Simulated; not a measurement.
# SnO₂ with one O vacancy: a line through a two-coordinate scan, part 3 of 3

Aim: follow the energy of SnO₂ with one O vacancy (11 atoms in the cell, cell charge +2) along one coordinate, shift of O6 across the path, along a normal, with the other held at path of O6 from its site (0) to the vacancy (1), 2.563 Å = 0.125.

DFT PBEsol, scalar-relativistic, plane waves, PAW. Earlier steps stand in the parts before.

## 8. Changed: preconditioner none, accuracy low, ecutwfc left out

The input, input.yaml:

```yaml
crystal:
  lattice:
    - [-4.0109999453, -4.0109999453, 0.0]
    - [-4.0109999453, 4.0109999453, 0.0]
    - [2.0054999726, 2.0054999726, -5.1227446976]
  atoms:
    - { symbol: Sn, position: [1.0, 0.75, 0.5] }
    - { symbol: Sn, position: [0.5, 0.25, 0.5] }
    - { symbol: Sn, position: [0.5, 0.5, 0.0] }
    - { symbol: Sn, position: [0.0, 0.0, 0.0] }
    - { symbol: O, position: [0.2029187784, 0.0, 0.4058375568] }
    - { symbol: O, position: [0.7506604422, 0.7012805091, 0.0987598661] }
    - { symbol: O, position: [0.2970812216, 0.25, 0.0941624432] }
    - { symbol: O, position: [0.2970812216, 0.5, 0.5941624432] }
    - { symbol: O, position: [0.7970812216, 0.0, 0.5941624432] }
    - { symbol: O, position: [0.2029187784, 0.75, 0.9058375568] }
    - { symbol: O, position: [0.7029187784, 0.25, 0.9058375568] }
total_charge: 2
kpoints:
  mp_grid: { grid: [6, 4, 6] }
hamiltonian:
  xc: pbesol
  pseudopotentials: { kind: paw, paw: { folder: soft_1 } }
scf:
  occupations: { method: gaussian, width: 0.05 }
  mixing: { preconditioner: none }
output:
  forces: true
  eigenvalues: true
  stress: true
accuracy: low
```

Started as:

```bash
dft run input.yaml --threads 4 --pin off --max-ram 8192MiB --backend cpu --events-out ev --progress --plain --runs-dir out
```

Log, shortened:

```text
Warning: <dir> the record states the generating functional pbe (its physics header spells it `PBE`), which answers neither for hamiltonian.xc's functional nor for the pbesol family's — results may be inconsistent (PPs are generated against a specific XC)
[...]
Warning: RAYON_NUM_THREADS=4 ignored (pool sized by the plan → 4); use --threads N
[...]
Pseudopotentials: kind: paw
Pseudopotential: Sn, paw, valence charge 14, recommended cutoff 420 eV (normal), <dir>
Pseudopotential: O, paw, valence charge 6, recommended cutoff 420 eV (normal), <dir>
Functional definition: PBEsol
[...]
  atom   2  Sn     2.85819340     0.11885660    -0.46367906
  atom   3  Sn    10.46002858    -0.01081319     5.25511673
  atom   4  Sn     0.20143956     0.01303676    -0.28272677
  atom   5  O      1.04643510     0.00288479     1.01006612
  atom   6  O    -10.43258295     0.02931926    -5.14794494
  atom   7  O     -2.36113631    -0.02015206    -1.30822299
  atom   8  O     -0.01081012    -0.00578551     0.43885328
[...]
--- Stress (GPa, compression-positive) ---
       16.792199      -0.135060       4.076398
       -0.135059      -0.465522      -0.030396
        4.076398      -0.030395       1.936155
  P = ⅓ Tr σ = 6.0876 GPa (60.876 kbar)
--- Band table (eV; the first three rows and the last of 76) ---
[...]
```

Wall time 18 s (4 threads of Intel Xeon Platinum 8488C (Sapphire Rapids), shared host); peak memory 0.84 GiB.

```csv
run,ending,energy change,pressure (GPa),gap (eV),force (eV/Å),cycles,time
step 7,converged,0,6.1,0.27,11.71,13,22 s
variant,converged,0.0 meV/atom,6.1,0.27,11.71,13,18 s
```

Energy and cycle count are those of the reference, so the change (mixing) left the result and the number of cycles as they were.

## 9. The run at (0.125, 0.450 Å)

The input, input.yaml:

```yaml
crystal:
  lattice:
    - [-4.0109999453, -4.0109999453, 0.0]
    - [-4.0109999453, 4.0109999453, 0.0]
    - [2.0054999726, 2.0054999726, -5.1227446976]
  atoms:
    - { symbol: Sn, position: [1.0, 0.75, 0.5] }
    - { symbol: Sn, position: [0.5, 0.25, 0.5] }
    - { symbol: Sn, position: [0.5, 0.5, 0.0] }
    - { symbol: Sn, position: [0.0, 0.0, 0.0] }
    - { symbol: O, position: [0.2029187784, 0.0, 0.4058375568] }
    - { symbol: O, position: [0.7160099681, 0.6838110183, 0.0643978997] }
    - { symbol: O, position: [0.2970812216, 0.25, 0.0941624432] }
    - { symbol: O, position: [0.2970812216, 0.5, 0.5941624432] }
    - { symbol: O, position: [0.7970812216, 0.0, 0.5941624432] }
    - { symbol: O, position: [0.2029187784, 0.75, 0.9058375568] }
    - { symbol: O, position: [0.7029187784, 0.25, 0.9058375568] }
total_charge: 2
basis:
  ecutwfc: 420
kpoints:
  mp_grid: { grid: [6, 4, 6] }
hamiltonian:
  xc: pbesol
  pseudopotentials: { kind: paw, paw: { folder: soft_1 } }
scf:
  occupations: { method: gaussian, width: 0.05 }
output:
  forces: true
  stress: true
  eigenvalues: true
  write_density: true
  write_potential: true
  elf: true
  volumetric_format: npy
```

Started as:

```bash
dft run input.yaml --threads 4 --pin off --max-ram 8192MiB --backend cpu --events-out ev --progress --plain --runs-dir out
```

Log, shortened:

```text
[...]
SCF converged after 13 iterations
Free energy (F): -27733.982958 eV
[...]
E sigma→0 (E₀):  -27733.982957 eV
Entropy (-TS):   -0.000001 eV (-0.000 meV/atom)
Fermi energy:    6.427161 eV
[...]
--- Forces (eV/Å), atoms counted from 1 ---
  atom   1  Sn    -2.26000114    -0.14438932    -0.23128561
  atom   2  Sn     2.70249473     0.12945031    -0.48009485
  atom   3  Sn    27.56624346     0.03671783     7.74897861
[...]
  atom   5  O      1.38182251     0.00904145     1.12765139
  atom   6  O    -28.40599551     0.02914348    -9.35266022
  atom   7  O     -2.31506015    -0.02538615    -1.25629837
  atom   8  O      0.15339223     0.12218844     0.90614935
[...]
--- Stress (GPa, compression-positive) ---
       40.018788      -0.157116       7.464292
       -0.157116       0.723915      -0.034490
        7.464292      -0.034490       1.513060
  P = ⅓ Tr σ = 14.0853 GPa (140.853 kbar)
--- Band table (eV; the first three rows and the last of 76) ---
[...]
```

Run time: 21 s. Hardware: 4 threads of Intel Xeon Platinum 8488C (Sapphire Rapids), shared host; peak memory 0.88 GiB.

## 10. Point (0.125, 0.675 Å)

input.yaml, as its differences from that of step 9:

```diff
@@ -11,3 +11,3 @@
     - { symbol: O, position: [0.2029187784, 0.0, 0.4058375568] }
-    - { symbol: O, position: [0.7160099681, 0.6838110183, 0.0643978997] }
+    - { symbol: O, position: [0.6813594941, 0.6663415274, 0.0300359333] }
     - { symbol: O, position: [0.2970812216, 0.25, 0.0941624432] }
@@ -31,5 +31 @@
   eigenvalues: true
-  write_density: true
-  write_potential: true
-  elf: true
-  volumetric_format: npy
```

Started as:

```bash
dft run input.yaml --threads 4 --pin off --max-ram 8192MiB --backend cpu --events-out ev --progress --plain --runs-dir out
```

Log, shortened:

```text
[...]
SCF converged after 13 iterations
Free energy (F): -27726.156139 eV
[...]
E sigma→0 (E₀):  -27726.156137 eV
Entropy (-TS):   -0.000004 eV (-0.000 meV/atom)
Fermi energy:    6.466067 eV
[...]
--- Forces (eV/Å), atoms counted from 1 ---
  atom   1  Sn    -2.27521991    -0.18606468    -0.79809683
  atom   2  Sn     2.55384229     0.13337597    -0.45042667
  atom   3  Sn    59.37177922     0.08892672     7.81370872
[...]
  atom   5  O      1.55840659     0.01467191     1.16680498
  atom   6  O    -60.64586102     0.02547089   -10.36437116
  atom   7  O     -2.34644456    -0.03175002    -1.12288429
  atom   8  O      0.37367525     0.22718397     1.51732269
[...]
--- Stress (GPa, compression-positive) ---
       77.706321      -0.172518       7.861948
       -0.172518       2.703075      -0.025815
        7.861949      -0.025816       2.219726
  P = ⅓ Tr σ = 27.5430 GPa (275.430 kbar)
--- Band table (eV; the first three rows and the last of 76) ---
[...]
```

Run time: 17 s. Hardware: 4 threads of Intel Xeon Platinum 8488C (Sapphire Rapids), shared host; peak memory 0.85 GiB.

## 11. What came out

This closing draws on all 3 parts.

| shift of O6 across the path, along a normal (Å) | step | energy (eV) | slope (eV per Å) | pressure (GPa) | band gap on the k-mesh (eV) | largest force on an atom (eV/Å) |
| --- | --- | --- | --- | --- | --- | --- |
| −0.675 | 3 | 12.3 | −44 | 28.0 | 0.00 | 57.6 |
| −0.450 | 4 | 4.7 | −24 | 14.6 | 0.00 | 28.1 |
| −0.225 | 5 | 1.0 | −10 | 6.4 | 0.07 | 11.0 |
| 0.000 | 6 | 0.0 | 0 | 3.5 | 0.18 | 4.3 |
| 0.225 | 7 | 1.2 | 11 | 6.1 | 0.27 | 11.7 |
| 0.450 | 9 | 5.1 | 25 | 14.1 | 0.25 | 29.9 |
| 0.675 | 10 | 12.9 | 46 | 27.5 | 0.22 | 61.5 |

Energies count from the lowest point of the line. Slopes come from the forces (and the stress, where the cell changes), not from differences of energies.

```csv
run,outcome
"step 8, run with preconditioner none, accuracy low, ecutwfc left out (against step 7)",0.0 meV/atom
```

The lowest point of the line is at 0.000 Å. The highest point computed, at 0.675 Å, lies 12.9 eV above the lowest. The gap on the mesh reads zero on part of the line; semilocal functionals close small gaps early. This is one cut through a surface in two coordinates; it holds the lowest point sampled, which need not be a minimum. The cell is charged and small, and no correction for images or background is made. The gap on the mesh closes on part of the grid. Where forces pass 15 eV/Å atoms stand far too close, the PAW spheres overlap strongly and those numbers are rough.
